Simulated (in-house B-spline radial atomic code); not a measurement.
# Bh¹⁰⁰⁺: ionisation energy by several methods

Wanted: one ionisation energy, Bh¹⁰⁰⁺ to configuration [He] 2s2 2p2, up the ladder of functionals.

The numbers are computed with in-house B-spline radial atomic code version 1 (non-relativistic, several functionals, spin-polarised, exact exchange averaged over the configuration; spherical all-electron atom at the radial basis limit), except any that are marked as measured or tabulated.

### Step 1. The system

- element: bohrium (Z = 107)
- charge: +100
- electrons: 7
- configuration: [He] 2s2 2p3
- nucleus: point

The outer shells:

[He] 2s2 2p3
```
[He] core
2s [↑↓]
2p [↑ ][↑ ][↑ ]
```

Where spins are not typed, each open shell is filled with up spins first.

### Step 2. BHandHLYP, a global hybrid

Input settings:

```ini
Z = 107
electrons = 7.0
configuration = [He] 2s2 2p3
hamiltonian = nr
method = bhandhlyp
spin_polarised = True
exact_exchange = averaged over the configuration
```

Started as:

```console
$ python run_scf.py task.json out
```

The settings of every run stand in task.json; they run in order.

Main fields of the result record, rounded:

```text
{
  "status": "converged",
  "scf [iteration, energy, orbital gradient]": [
    [1, -18131.2274317, 17.7],
    [2, -18143.8587644, 0.112],
    [3, -18143.8596538, 0.0552],
    [4, -18143.8598714, 0.0273],
    [5, -18143.8599419, 0.000297],
    [6, -18143.8599419, 1.18e-06],
    [7, -18143.8599419, 2.89e-08]
  ],
  "energy [hartree]": {"total": -18143.8599419, "kinetic": 18143.5717276, "nuclear": -36743.203849, "coulomb": 590.911811119, "exact_exchange": -67.5254714829, "xc": -67.6141601709},
  "orbitals [hartree, bohr; first row names the columns]": [
    ["name", "occ", "eps", "<r>", "<r^2>", "<1/r>", "r_max", "density_at_nucleus", "spin_orbit_zeta"],
    ["1s up", 1.0, -5531.2774, 0.014098, 0.0002653, 106.54, 0.0093751, 386560.0, "-"],
    ["1s down", 1.0, -5527.2846, 0.014086, 0.00026481, 106.6, 0.0093718, 387000.0, "-"],
    ["2s up", 1.0, -1326.224, 0.057308, 0.003834, 26.108, 0.049788, 46396.0, "-"],
    ["2s down", 1.0, -1319.3355, 0.057434, 0.0038506, 26.017, 0.049856, 45999.0, "-"],
    ["2p up", 3.0, -1311.8826, 0.048101, 0.0027815, 26.045, 0.038346, "-", 133.52]
  ],
  "sum_r [bohr^k]": {"-1": 343.3944, "1": 0.2872288, "2": 0.01655922},
  "density_at_nucleus [bohr^-3]": 865955.7,
  "spin_density_at_nucleus [bohr^-3]": -40.969,
  "mass_velocity [hartree]": -10292.73,
  "darwin [hartree]": 7750.505,
  "radius_at_0.001 [bohr]": 0.2276,
  "radius_enclosing_fraction [bohr]": {"0.5": 0.03893, "0.9": 0.07604, "0.99": 0.1122},
  "slater [hartree]": {
    "F0(2s up,2s up)": 15.748,
    "F0(2s up,2s down)": 15.73,
    "F0(2s up,2p up)": 16.934,
    "G1(2s up,2p up)": 9.2803,
    "F0(2s down,2s down)": 15.713,
    "F0(2s down,2p up)": 16.912,
    "F0(2p up,2p up)": 18.888,
    "F2(2p up,2p up)": 9.1171
  },
  "ionisation_energy [hartree]": 1316.19679
}
```

Run time: 0.3 s. Hardware: 1 thread, shared host.

The run also solves the next ion with the same method; the record keeps the difference, ionisation_energy. radius_at_0.001 is where the density falls to 0.001 electrons per bohr³.

Radial density 4πr²n(r) and radial functions P(r) = rR(r):

```
r (bohr)     4πr²n  2s down   2p up
0.000711     4.724   0.5006  0.0112
0.000958     8.135   0.6565  0.0201
 0.00129     13.74   0.8522  0.0358
 0.00173     22.48   1.0882  0.0629
 0.00233     35.86   1.3692  0.1105
 0.00314     54.74   1.6799  0.1923
 0.00423     78.63   1.9861  0.3292
 0.00569     104.1   2.2234  0.5512
 0.00766     123.9   2.2898  0.8996
  0.0103     128.6   2.0422  1.4142
  0.0139     113.6   1.3155  2.1293
  0.0187     89.72   0.0381  2.9926
  0.0251     79.10  -1.6639  3.8526
  0.0338     90.17  -3.3840  4.4315
  0.0455     97.04  -4.3932  4.3633
  0.0613     70.60  -4.1288  3.4847
  0.0825     28.54  -2.7644  2.1051
   0.111     5.288  -1.2280  0.8743
   0.149    0.3582  -0.3261  0.2223
   0.201  0.005887  -0.0424  0.0281
```

Clear maxima of the radial density (full grid of the record): 0.0089, 0.045 bohr.

X-ray form factor of the spherical density:

```
sinθ/λ (1/Å)  f (electrons)
           0          7.000
         0.1          6.999
         0.2          6.995
         0.3          6.989
         0.4          6.981
         0.6          6.956
         0.8          6.923
           1          6.879
         1.4          6.766
         1.8          6.620
         2.5          6.293
           4          5.382
           6          4.048
```

### Step 3. B97-1, a global hybrid

Changes to the settings of step 2:

```diff
@@ -4,3 +4,3 @@
 hamiltonian = nr
-method = bhandhlyp
+method = b97_1
 spin_polarised = True
```

Main fields:

```text
{
  "status": "converged",
  "iterations": 6,
  "energy [hartree]": {"total": -18143.1951181, "kinetic": 18142.7616519, "nuclear": -36742.378481, "coulomb": 590.891933472, "exact_exchange": -28.3595391421, "xc": -106.110683316},
  "orbitals [hartree, bohr; first row names the columns]": [
    ["name", "occ", "eps", "<r>"],
    ["1s up", 1.0, -5522.6248, 0.014098],
    ["1s down", 1.0, -5519.4488, 0.014088],
    ["2s up", 1.0, -1323.161, 0.057319],
    ["2s down", 1.0, -1317.6854, 0.057435],
    ["2p up", 3.0, -1309.2324, 0.048101]
  ],
  "sum_r [bohr^k]": {"-1": 343.3867, "1": 0.2872415, "2": 0.0165611},
  "ionisation_energy [hartree]": 1316.06527
}
```

It took 0.11 s on 1 thread, shared host.

### Step 4. CAM-B3LYP, a range-separated hybrid

Changes to the settings of step 3:

```diff
@@ -4,3 +4,3 @@
 hamiltonian = nr
-method = b97_1
+method = camb3lyp
 spin_polarised = True
```

Main fields:

```text
{
  "status": "converged",
  "iterations": 6,
  "energy [hartree]": {"total": -18143.7167867, "kinetic": 18143.4675565, "nuclear": -36743.0977906, "coulomb": 590.906410106, "exact_exchange": -26.2581624125, "xc": -108.734800322},
  "orbitals [hartree, bohr; first row names the columns]": [
    ["name", "occ", "eps", "<r>"],
    ["1s up", 1.0, -5522.6184, 0.014098],
    ["1s down", 1.0, -5519.3361, 0.014089],
    ["2s up", 1.0, -1323.0741, 0.057323],
    ["2s down", 1.0, -1317.6639, 0.057428],
    ["2p up", 3.0, -1309.2202, 0.048099]
  ],
  "sum_r [bohr^k]": {"-1": 343.3934, "1": 0.287236, "2": 0.01656069},
  "ionisation_energy [hartree]": 1316.15504
}
```

Run time: 0.16 s. Hardware: 1 thread, shared host.

### Step 5. Results

| method | rung | total energy (hartree) | ΔSCF (eV) | −ε highest (eV) | ΔSCF less tabulated (eV) |
| --- | --- | --- | --- | --- | --- |
| BHandHLYP | global hybrid | -18143.8599 | 35815.5 | 35698.1 (2p up) | -984.5 |
| B97-1 | global hybrid | -18143.1951 | 35812.0 | 35626.0 (2p up) | -988.0 |
| CAM-B3LYP | range-separated hybrid | -18143.7168 | 35814.4 | 35625.7 (2p up) | -985.6 |

**Reading.** Against the tabulated ionisation energy, 36800 ± 500 eV (tabulated theoretical; NIST Atomic Spectra Database), the best here is BHandHLYP (-984.5 eV) and the worst B97-1 (-988.0 eV, or 2.7 %). All methods miss on the same side by much the same amount, which points to something that they share. These runs lack relativity altogether, which can outweigh the gaps between the methods, so the nearest may be so by luck. These runs leave out relativity, which matters at this nuclear charge. Open shells are averaged (over orientations, and over spins where the run is restricted), while tables refer to the lowest levels.

What each method cost (CPU seconds, one thread, shared host; runs marked * also made radial tables):

| method | CPU time | miss (eV) |
| --- | --- | --- |
| B97-1 | 0.11 s | -988.0 |
| CAM-B3LYP | 0.16 s | -985.6 |
| BHandHLYP* | 0.3 s | -984.5 |
